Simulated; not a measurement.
# AlGaN₂: a line through an energy map, part 2 of 2

Aim: follow the energy of AlGaN2 (P3m1, No. 156; 4 atoms in the cell) along one coordinate, amplitude of mode 7 (546 cm⁻¹), with the other held at amplitude of mode 4 (182 cm⁻¹) = −0.290 Å.

DFT PBE, scalar-relativistic, plane waves, PAW. Earlier steps stand in the parts before.

## Step 7: Grid point (−0.290 Å, 0.000 Å)

Input file input.yaml:

```yaml
crystal:
  lattice:
    - [3.1719959839, 0.0, 0.0]
    - [-1.5859979919, 2.7470291028, 0.0]
    - [0.0, 0.0, 5.1427418337]
  atoms:
    - { symbol: Al, position: [-0.0914250842, 0.0, 0.9992634812] }
    - { symbol: Ga, position: [0.7131118733, 0.3333333333, 0.4972485669] }
    - { symbol: "N", position: [0.5812421239, 0.3333333333, 0.1116591392] }
    - { symbol: "N", position: [0.0303442459, 0.0, 0.6282288226] }
basis:
  ecutwfc: 520.0
kpoints:
  mp_grid: { grid: [9, 9, 6] }
hamiltonian:
  xc: pbe
  pseudopotentials: { kind: paw, paw: { folder: soft_1 } }
scf:
  occupations: { method: gaussian, width: 0.05 }
output:
  forces: true
  stress: true
  eigenvalues: true
```

Launch:

```console
> dft run input.yaml --threads 1 --pin off --max-ram 2048MiB --backend cpu --events-out ev --progress --plain --runs-dir out
```

Output, shortened:

```text
Warning: RAYON_NUM_THREADS=1 ignored (pool sized by the plan → 1); use --threads N
[...]
Pseudopotentials: kind: paw
Pseudopotential: Al, paw, valence charge 3, recommended cutoff 420 eV (normal), <dir>
Pseudopotential: Ga, paw, valence charge 13, recommended cutoff 420 eV (normal), <dir>
Pseudopotential: N, paw, valence charge 5, recommended cutoff 420 eV (normal), <dir>
Functional definition: PBE
[...]
Crystal: 4 atoms, lattice volume = 44.812 Å³
Basis set: ecut = 520 eV, 1177 PW (Γ), exchange–correlation on 48×48×80 points (8 copies of the dense FFT grid, shifted against one another)
Bands: 17, of which v1, the nominal top of the filled ones, is band 13 counted from 1 (12 counted from 0)
Symmetry: 1 space group operations
Space group: P1 (ITA 1), of the structure as read, at distance tolerance 3.6e-5 Å
k-points: 244 of 486 (time reversal used)
[...]
SCF iter   8: F=-5091.848883 eV  HF=-5091.848883 eV  |F-HF|=3.99e-9  |Δ(HF+E_count)|=   2.79e-7  Δρ=6.31e-6  dr2=1.23e-8  ethr=3.85e-10  ⟨swp⟩=2.8  Hψ=15869  notcnv=0
[...]
SCF converged after 8 iterations
Free energy (F): -5091.848883 eV
[...]
E sigma→0 (E₀):  -5091.848883 eV
Fermi energy:    9.579301 eV
[...]
--- Forces (eV/Å), atoms counted from 1 ---
  atom   1  Al     0.94090553    -0.14357687    -0.16839058
  atom   2  Ga    -1.25045104     0.18084971    -0.27713700
  atom   3  N      0.49275101     0.06850428     0.19523306
  atom   4  N     -0.18321582    -0.10577541     0.25033201
[...]
--- Stress (GPa, compression-positive) ---
       -2.770025       0.245538       1.421532
        0.245596       0.288498      -0.063857
        1.421523      -0.063893      -0.416740
  P = ⅓ Tr σ = -0.9661 GPa (-9.661 kbar)
--- Band table (eV; the first three rows and the last of 244) ---
  k-point 0: bands = ["-7.2567", "-6.0197", "-5.0302", "-5.0260", "-4.8063", "-4.7866", "-4.0116", "1.8402", "7.1857", "7.2224", "7.9237", "8.2291", "8.4300", "10.7286", "13.5597", "17.1758", "18.0027"]
[...]
```

It took 22 s on 1 thread of Intel Xeon Platinum 8259CL at 2.50GHz (Skylake/Cascade Lake), shared host; peak memory 0.6 GiB.

Energy on the map's scale: 303 meV.

## Step 8: Point (−0.290 Å, 0.043 Å)

Input file input.yaml:

```yaml
crystal:
  lattice:
    - [3.1719959839, 0.0, 0.0]
    - [-1.5859979919, 2.7470291028, 0.0]
    - [0.0, 0.0, 5.1427418337]
  atoms:
    - { symbol: Al, position: [-0.0917716837, 0.0, 0.9992634812] }
    - { symbol: Ga, position: [0.7106982459, 0.3333333333, 0.4972485669] }
    - { symbol: "N", position: [0.5802734384, 0.3333333333, 0.1116591392] }
    - { symbol: "N", position: [0.0439949568, 0.0, 0.6282288226] }
basis:
  ecutwfc: 520.0
kpoints:
  mp_grid: { grid: [9, 9, 6] }
hamiltonian:
  xc: pbe
  pseudopotentials: { kind: paw, paw: { folder: soft_1 } }
scf:
  occupations: { method: gaussian, width: 0.05 }
output:
  forces: true
  stress: true
  eigenvalues: true
```

Launch:

```console
> dft run input.yaml --threads 1 --pin off --max-ram 2048MiB --backend cpu --events-out ev --progress --plain --runs-dir out
```

Output, shortened:

```text
Warning: RAYON_NUM_THREADS=1 ignored (pool sized by the plan → 1); use --threads N
[...]
[... 5 set-up lines as earlier in the session ...]
[...]
Crystal: 4 atoms, lattice volume = 44.812 Å³
Basis set: ecut = 520 eV, 1177 PW (Γ), exchange–correlation on 48×48×80 points (8 copies of the dense FFT grid, shifted against one another)
Bands: 17, of which v1, the nominal top of the filled ones, is band 13 counted from 1 (12 counted from 0)
[... 2 set-up lines as earlier in the session ...]
k-points: 244 of 486 (time reversal used)
[...]
SCF iter   8: F=-5091.830960 eV  HF=-5091.830960 eV  |F-HF|=4.21e-9  |Δ(HF+E_count)|=   3.02e-7  Δρ=6.39e-6  dr2=1.24e-8  ethr=3.85e-10  ⟨swp⟩=2.8  Hψ=15959  notcnv=0
[...]
SCF converged after 8 iterations
Free energy (F): -5091.830960 eV
[...]
E sigma→0 (E₀):  -5091.830960 eV
Fermi energy:    9.553520 eV
[...]
--- Forces (eV/Å), atoms counted from 1 ---
  atom   1  Al     0.97990899    -0.13803757    -0.20343720
  atom   2  Ga    -0.66037429     0.13935436    -0.24842144
  atom   3  N      0.53985229     0.08464638     0.17913638
  atom   4  N     -0.85939366    -0.08596099     0.27276253
[...]
--- Stress (GPa, compression-positive) ---
       -3.438751       1.979972       0.477803
        1.980029       0.246062       0.139814
        0.477786       0.139783      -0.479374
  P = ⅓ Tr σ = -1.2240 GPa (-12.240 kbar)
--- Band table (eV; the first three rows and the last of 244) ---
  k-point 0: bands = ["-7.2394", "-6.0122", "-5.0309", "-5.0106", "-4.7974", "-4.7717", "-4.0011", "1.8474", "7.1898", "7.2145", "7.9754", "8.2464", "8.4070", "10.7000", "13.5996", "17.1022", "18.0472"]
[...]
```

Run time: 23 s. Hardware: 1 thread of Intel Xeon Platinum 8259CL at 2.50GHz (Skylake/Cascade Lake), shared host; peak memory 0.59 GiB.

On the map this point reads 321 meV.

## Step 9: Grid point (−0.290 Å, 0.087 Å)

Input file input.yaml:

```yaml
crystal:
  lattice:
    - [3.1719959839, 0.0, 0.0]
    - [-1.5859979919, 2.7470291028, 0.0]
    - [0.0, 0.0, 5.1427418337]
  atoms:
    - { symbol: Al, position: [-0.0921190837, 0.0, 0.9992634812] }
    - { symbol: Ga, position: [0.7082790444, 0.3333333333, 0.4972485669] }
    - { symbol: "N", position: [0.5793025157, 0.3333333333, 0.1116591392] }
    - { symbol: "N", position: [0.0576771935, 0.0, 0.6282288226] }
basis:
  ecutwfc: 520.0
kpoints:
  mp_grid: { grid: [9, 9, 6] }
hamiltonian:
  xc: pbe
  pseudopotentials: { kind: paw, paw: { folder: soft_1 } }
scf:
  occupations: { method: gaussian, width: 0.05 }
output:
  forces: true
  stress: true
  eigenvalues: true
```

Launch:

```console
> dft run input.yaml --threads 1 --pin off --max-ram 2048MiB --backend cpu --events-out ev --progress --plain --runs-dir out
```

Output, shortened:

```text
Warning: RAYON_NUM_THREADS=1 ignored (pool sized by the plan → 1); use --threads N
[...]
[... 5 set-up lines as earlier in the session ...]
[...]
Crystal: 4 atoms, lattice volume = 44.812 Å³
Basis set: ecut = 520 eV, 1177 PW (Γ), exchange–correlation on 48×48×80 points (8 copies of the dense FFT grid, shifted against one another)
Bands: 17, of which v1, the nominal top of the filled ones, is band 13 counted from 1 (12 counted from 0)
[... 2 set-up lines as earlier in the session ...]
k-points: 244 of 486 (time reversal used)
[...]
SCF iter   8: F=-5091.778893 eV  HF=-5091.778893 eV  |F-HF|=4.36e-9  |Δ(HF+E_count)|=   3.21e-7  Δρ=6.51e-6  dr2=1.26e-8  ethr=3.85e-10  ⟨swp⟩=2.8  Hψ=16110  notcnv=0
[...]
SCF converged after 8 iterations
Free energy (F): -5091.778893 eV
[...]
E sigma→0 (E₀):  -5091.778893 eV
Fermi energy:    9.548677 eV
[...]
--- Forces (eV/Å), atoms counted from 1 ---
  atom   1  Al     1.01893515    -0.13200832    -0.24439095
  atom   2  Ga    -0.06675831     0.21184992    -0.28926265
  atom   3  N      0.58770629     0.10522024     0.16465215
  atom   4  N     -1.53988612    -0.18505920     0.36904671
[...]
--- Stress (GPa, compression-positive) ---
       -3.579445       3.705793      -0.485581
        3.705848       0.413406       0.090266
       -0.485603       0.090241      -0.377655
  P = ⅓ Tr σ = -1.1812 GPa (-11.812 kbar)
--- Band table (eV; the first three rows and the last of 244) ---
  k-point 0: bands = ["-7.2347", "-6.0164", "-5.0383", "-4.9977", "-4.7950", "-4.7631", "-3.9853", "1.8539", "7.1523", "7.2356", "8.0069", "8.2492", "8.4278", "10.6695", "13.6403", "17.0272", "18.0973"]
[...]
```

Wall time 22 s (1 thread of Intel Xeon Platinum 8259CL at 2.50GHz (Skylake/Cascade Lake), shared host); peak memory 0.59 GiB.

On the map this point reads 373 meV.

## Step 10: The run at (−0.290 Å, 0.130 Å)

Input file input.yaml:

```yaml
crystal:
  lattice:
    - [3.1719959839, 0.0, 0.0]
    - [-1.5859979919, 2.7470291028, 0.0]
    - [0.0, 0.0, 5.1427418337]
  atoms:
    - { symbol: Al, position: [-0.0924656832, 0.0, 0.9992634812] }
    - { symbol: Ga, position: [0.705865417, 0.3333333333, 0.4972485669] }
    - { symbol: "N", position: [0.5783338302, 0.3333333333, 0.1116591392] }
    - { symbol: "N", position: [0.0713279044, 0.0, 0.6282288226] }
basis:
  ecutwfc: 520.0
kpoints:
  mp_grid: { grid: [9, 9, 6] }
hamiltonian:
  xc: pbe
  pseudopotentials: { kind: paw, paw: { folder: soft_1 } }
scf:
  occupations: { method: gaussian, width: 0.05 }
output:
  forces: true
  stress: true
  eigenvalues: true
```

Launch:

```console
> dft run input.yaml --threads 1 --pin off --max-ram 2048MiB --backend cpu --events-out ev --progress --plain --runs-dir out
```

Output, shortened:

```text
[...]
SCF converged after 8 iterations
Free energy (F): -5091.692382 eV
[...]
E sigma→0 (E₀):  -5091.692382 eV
Fermi energy:    9.559535 eV
[...]
--- Forces (eV/Å), atoms counted from 1 ---
  atom   1  Al     1.05704302    -0.12576984    -0.28997059
  atom   2  Ga     0.54394991     0.39943471    -0.40044228
  atom   3  N      0.63621157     0.13019809     0.15187911
  atom   4  N     -2.23720358    -0.40385990     0.53858376
[...]
--- Stress (GPa, compression-positive) ---
       -3.195734       5.464304      -1.508783
        5.464358       0.796299      -0.219069
       -1.508809      -0.219087      -0.096706
  P = ⅓ Tr σ = -0.8320 GPa (-8.320 kbar)
--- Band table (eV; the first three rows and the last of 244) ---
  k-point 0: bands = ["-7.2431", "-6.0325", "-5.0494", "-4.9903", "-4.7987", "-4.7610", "-3.9643", "1.8597", "7.1102", "7.2500", "8.0041", "8.2613", "8.4815", "10.6376", "13.6807", "16.9520", "18.1505"]
[...]
```

Wall time 24 s (1 thread of Intel Xeon Platinum 8259CL at 2.50GHz (Skylake/Cascade Lake), shared host); peak memory 0.6 GiB.

Energy on the map's scale: 460 meV.

## Step 11: The line in numbers

The summary covers parts 1 to 2.

| amplitude of mode 7 (546 cm⁻¹), largest displacement (Å) | step | energy (meV) | slope (meV per Å) | pressure (GPa) | band gap on the k-mesh (eV) | largest force on an atom (eV/Å) |
| --- | --- | --- | --- | --- | --- | --- |
| −0.130 | 3 | 460 | −2508 | 1.64 | 2.225 | 3.43 |
| −0.087 | 4 | 371 | −1617 | 0.46 | 2.250 | 2.62 |
| −0.043 | 5 | 320 | −780 | −0.41 | 2.278 | 1.92 |
| 0.000 | 7 | 303 | 21 | −0.97 | 2.299 | 1.29 |
| 0.043 | 8 | 321 | 806 | −1.22 | 2.293 | 1.01 |
| 0.087 | 9 | 373 | 1596 | −1.18 | 2.242 | 1.59 |
| 0.130 | 10 | 460 | 2405 | −0.83 | 2.156 | 2.34 |

Energies count from the relaxed high-symmetry cell. Slopes come from the forces (and the stress, where the cell changes), not from differences of energies.

| run | outcome |
| --- | --- |
| step 6, run with ecutwfc left out (against step 5) | +1.6 meV/atom |

What this shows: Along the line the energy is lowest at 0.000 Å, 303 meV from the zero. Energies and slopes round the minimum, fitted together, put the minimum at −0.0011 Å, with a curvature of about 18000 meV per Å². The highest point computed, at −0.130 Å, lies 157 meV above the lowest. This is one cut through a surface in two coordinates; the map's lowest point lies off it. With the other coordinates free, the energies away from the reference would be the same or lower.

The gaps are Kohn-Sham values of a semilocal functional, not quasiparticle or optical gaps. Such gaps usually fall short of the measured ones.
